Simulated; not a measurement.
# Molecular dynamics of K₄H₁₅F₂₀

Input file:

```yaml
accuracy: low
crystal:
  lattice:
    - [6.986021, 0.0, 0.0]
    - [0.0, 6.986021, 0.0]
    - [0.0, 0.0, 11.402225]
  atoms:
    - { symbol: K, position: [0.0, 0.5, 0.25] }
    - { symbol: K, position: [0.0, 0.0, 0.0] }
    - { symbol: H, position: [0.697808, 0.910646, 0.248482] }
    - { symbol: H, position: [0.410646, 0.302192, 0.998482] }
    - { symbol: H, position: [0.089354, 0.197808, 0.498482] }
    - { symbol: H, position: [0.302192, 0.589354, 0.001518] }
    - { symbol: H, position: [0.197808, 0.910646, 0.501518] }
    - { symbol: H, position: [0.589354, 0.197808, 0.251518] }
    - { symbol: H, position: [0.410646, 0.802192, 0.251518] }
    - { symbol: F, position: [0.5, 0.0, 0.25] }
    - { symbol: F, position: [0.0, 0.0, 0.5] }
    - { symbol: F, position: [0.329102, 0.354575, 0.742972] }
    - { symbol: F, position: [0.170898, 0.145425, 0.242972] }
    - { symbol: F, position: [0.354575, 0.170898, 0.992972] }
    - { symbol: F, position: [0.145425, 0.329102, 0.492972] }
    - { symbol: F, position: [0.170898, 0.645425, 0.007028] }
    - { symbol: F, position: [0.329102, 0.854575, 0.507028] }
    - { symbol: F, position: [0.645425, 0.329102, 0.257028] }
    - { symbol: F, position: [0.854575, 0.170898, 0.757028] }
    - { symbol: K, position: [0.5, 0.0, 0.75] }
    - { symbol: K, position: [0.5, 0.5, 0.5] }
    - { symbol: H, position: [0.197808, 0.410646, 0.748482] }
    - { symbol: H, position: [0.802192, 0.589354, 0.748482] }
    - { symbol: H, position: [0.910646, 0.802192, 0.498482] }
    - { symbol: H, position: [0.589354, 0.697808, 0.998482] }
    - { symbol: H, position: [0.802192, 0.089354, 0.501518] }
    - { symbol: H, position: [0.697808, 0.410646, 0.001518] }
    - { symbol: H, position: [0.089354, 0.697808, 0.751518] }
    - { symbol: H, position: [0.910646, 0.302192, 0.751518] }
    - { symbol: F, position: [0.0, 0.5, 0.75] }
    - { symbol: F, position: [0.5, 0.5, 0.0] }
    - { symbol: F, position: [0.829102, 0.854575, 0.242972] }
    - { symbol: F, position: [0.670898, 0.645425, 0.742972] }
    - { symbol: F, position: [0.854575, 0.670898, 0.492972] }
    - { symbol: F, position: [0.645425, 0.829102, 0.992972] }
    - { symbol: F, position: [0.670898, 0.145425, 0.507028] }
    - { symbol: F, position: [0.829102, 0.354575, 0.007028] }
    - { symbol: F, position: [0.145425, 0.829102, 0.757028] }
    - { symbol: F, position: [0.354575, 0.670898, 0.257028] }
basis:
  ecutwfc: 420.0
kpoints:
  mp_grid: { grid: [2, 2, 1] }
hamiltonian:
  xc: pbe
scf:
  occupations: { method: fermi_dirac, width: 0.05 }
  lower_state_search: "off"
  max_iter: 97
md:
  timestep: 0.5
  n_steps: 140
  ensemble: nvt_nose_hoover
  temperature: 1500.0
  initial_velocities: zero
  seed: 700741
  nose_hoover: { tau: 100.0, chain_length: 1 }
```

Launched with:

```bash
$ dft run input.yaml --threads 2 --pin off --max-ram 5120MiB --backend cpu --events-out ev --progress --plain --runs-dir out
```

It starts from an unrelaxed structure (largest force component 0.87 eV/Å).

Output, in part (step lines):

```
md step     0: t =     0.00 fs  T =     0.0 K  F+E_penalty+E_count = -22571.09176592 eV  E_kin = 0.000000 eV  conserved = -22571.09176592 eV  (26 SCF iters)
md step     1: t =     0.50 fs  T =     2.6 K  F+E_penalty+E_count = -22571.10487568 eV  E_kin = 0.012853 eV  conserved = -22571.09202249 eV  (12 SCF iters)
md step     2: t =     1.00 fs  T =     9.7 K  F+E_penalty+E_count = -22571.14016435 eV  E_kin = 0.047439 eV  conserved = -22571.09272802 eV  (15 SCF iters)
md step     3: t =     1.50 fs  T =    18.9 K  F+E_penalty+E_count = -22571.18655324 eV  E_kin = 0.092867 eV  conserved = -22571.09369798 eV  (15 SCF iters)
md step     4: t =     2.00 fs  T =    27.3 K  F+E_penalty+E_count = -22571.22892311 eV  E_kin = 0.134304 eV  conserved = -22571.09465074 eV  (15 SCF iters)
md step     5: t =     2.50 fs  T =    32.1 K  F+E_penalty+E_count = -22571.25265684 eV  E_kin = 0.157467 eV  conserved = -22571.09525394 eV  (11 SCF iters)
md step     6: t =     3.00 fs  T =    31.3 K  F+E_penalty+E_count = -22571.24885211 eV  E_kin = 0.153732 eV  conserved = -22571.09522661 eV  (11 SCF iters)
md step     7: t =     3.50 fs  T =    25.3 K  F+E_penalty+E_count = -22571.21855446 eV  E_kin = 0.124218 eV  conserved = -22571.09448757 eV  (11 SCF iters)
[... lines left out ...]
```

The steps, from the saved trajectory:

```csv
time (fs),T (K),potential energy less start (eV),conserved less start (meV/atom)
0,0,0.000,0.00
2,27,-0.137,-0.07
4,16,-0.082,-0.04
6,16,-0.082,-0.03
8,38,-0.187,-0.08
10,12,-0.055,0.00
12,36,-0.176,-0.07
14,29,-0.140,-0.05
16,19,-0.093,-0.02
18,40,-0.195,-0.08
20,14,-0.066,0.00
22,36,-0.172,-0.06
24,36,-0.170,-0.05
26,29,-0.133,-0.02
28,55,-0.261,-0.08
30,32,-0.144,-0.01
32,51,-0.239,-0.05
34,54,-0.247,-0.06
36,43,-0.187,-0.01
38,68,-0.308,-0.08
40,46,-0.197,-0.01
42,65,-0.287,-0.05
44,71,-0.309,-0.06
46,61,-0.255,-0.01
48,89,-0.388,-0.08
50,67,-0.267,0.00
52,87,-0.360,-0.05
54,92,-0.377,-0.06
56,80,-0.308,0.00
58,115,-0.472,-0.08
60,94,-0.353,0.00
62,120,-0.470,-0.04
64,133,-0.518,-0.06
66,120,-0.436,0.01
68,161,-0.624,-0.09
70,137,-0.484,0.01
```

All steps were run. The conserved energy stayed within 0.093 meV per atom of its start (net change 0.0071 meV per atom), so the integration is sound. The mean temperature of the second half is 94 % below the set value. A run of 0.07 ps of so small a system gives no equilibrium averages. Limits of this set-up: coarse k mesh, odd electron count without spin, no spin, though dangling bonds at a vacancy may carry it, a small cell, in which the defect meets its images, a typed lattice constant that wasn't relaxed here, low accuracy level.

Mean squared displacements from the first frame to the last, about the centre of mass: K 0.00 Å², H 0.05 Å², F 0.03 Å².

Last frame:

```xyz
39
Lattice="6.9860 0.0000 0.0000 0.0000 6.9860 0.0000 0.0000 0.0000 11.4022" Properties=species:S:1:pos:R:3
K 0.007 3.486 2.845
K 0.023 0.002 0.033
H 4.841 6.360 2.621
H 2.846 2.172 11.175
H 0.641 1.332 5.442
H 2.167 4.144 0.229
H 1.342 6.334 5.921
H 4.086 1.349 3.002
H 2.799 5.697 3.069
F 3.617 -0.048 2.857
F 0.012 0.004 5.666
F 2.245 2.462 8.280
F 1.213 0.974 2.629
F 2.452 1.253 11.116
F 1.021 2.250 5.424
F 1.238 4.514 0.258
F 2.265 5.941 5.983
F 4.425 2.248 3.106
F 5.955 1.244 8.817
K 3.493 -0.001 8.552
K 3.490 3.488 5.675
H 1.322 2.845 8.322
H 5.664 4.140 8.319
H 6.335 5.660 5.463
H 4.148 4.822 11.188
H 5.661 0.649 5.917
H 4.820 2.849 0.235
H 0.647 4.815 8.785
H 6.339 2.170 8.786
F 0.002 3.493 8.552
F 3.492 3.492 0.014
F 5.754 5.985 2.589
F 4.737 4.524 8.284
F 5.961 4.738 5.436
F 4.532 5.744 11.130
F 4.738 1.033 5.982
F 5.743 2.465 0.262
F 1.030 5.743 8.819
F 2.393 4.833 3.108
```

Run time: 15 min on 2 threads of Intel(R) Xeon(R) Platinum 8488C (Sapphire Rapids), with other jobs on the host, peak memory 1.4 GiB.
